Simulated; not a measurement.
Program: an electronic-structure code.

Input:

```yaml
accuracy: low
crystal:
  lattice:
    - [4.857382, 0.0, 0.0]
    - [0.0, 8.370057, 0.0]
    - [0.0, 0.0, 8.665588]
  atoms:
    - { symbol: Ti, position: [0.50771058, 0.48168127, 0.52564733] }
    - { symbol: Ti, position: [0.80279435, 0.73248561, 0.78589428] }
    - { symbol: Si, position: [0.54922658, 0.83689696, 0.53377152] }
    - { symbol: Si, position: [0.48147635, 0.1718486, 0.52541591] }
    - { symbol: Si, position: [0.30124952, 0.06127122, 0.27166901] }
    - { symbol: Si, position: [0.27474088, 0.42430011, 0.27643608] }
    - { symbol: Ti, position: [0.02035167, -0.01556103, 0.50461061] }
    - { symbol: Ti, position: [0.27998671, 0.24187965, 0.77982869] }
    - { symbol: Si, position: [-0.00077565, 0.32568561, 0.52671434] }
    - { symbol: Si, position: [0.01407727, 0.63518732, 0.53031367] }
    - { symbol: Si, position: [0.72741211, 0.58427533, 0.27708964] }
    - { symbol: Si, position: [0.8224993, 0.89011419, 0.24246722] }
    - { symbol: Ti, position: [0.03529624, 0.49187171, 0.05105271] }
    - { symbol: Ti, position: [0.28319593, 0.74616411, 0.30802046] }
    - { symbol: Si, position: [0.0419941, 0.83573529, 0.0045453] }
    - { symbol: Si, position: [0.09068761, 0.16196113, 0.02034295] }
    - { symbol: Si, position: [0.7640457, 0.09708632, 0.76981288] }
    - { symbol: Si, position: [0.73255703, 0.38533929, 0.80098709] }
    - { symbol: Ti, position: [0.52494829, -0.01373363, 0.0280874] }
    - { symbol: Ti, position: [0.77117904, 0.24232476, 0.28055915] }
    - { symbol: Si, position: [0.50333293, 0.37632509, 0.03986344] }
    - { symbol: Si, position: [0.50094621, 0.67712366, 0.05987219] }
    - { symbol: Si, position: [0.25209882, 0.54820632, 0.81883612] }
    - { symbol: Si, position: [0.27885282, 0.90113839, 0.75483384] }
basis:
  ecutwfc: 420.0
kpoints:
  mp_grid: { grid: [3, 2, 2] }
hamiltonian:
  xc: pbesol
  pseudopotentials: { kind: paw, paw: { folder: soft_1 } }
scf:
  occupations: { method: fermi_dirac, width: 0.17 }
  lower_state_search: "off"
  max_iter: 94
md:
  timestep: -0.5
  n_steps: 25
  ensemble: npt_langevin
  temperature: 1400.0
  initial_velocities: maxwell_boltzmann
  seed: 663623
  friction: 0.05
  pressure: 1.0
  fix_cell: [shape]
```

Command:

```bash
$ dft run input.yaml --threads 2 --pin off --max-ram 5120MiB --backend cpu --events-out ev --progress --plain --runs-dir out
```

Problem. What does the program answer?

Solution. The program refused the input.

```
Error: invalid value for `md.timestep`: must be finite and > 0; got -0.5 fs
```

Cost: a run of the PBEsol dynamics calculation behind this (24 atoms in its input) lasted 0.03 s of wall time on 2 threads of Arm Neoverse V1. The host was shared, and the program was a development build.
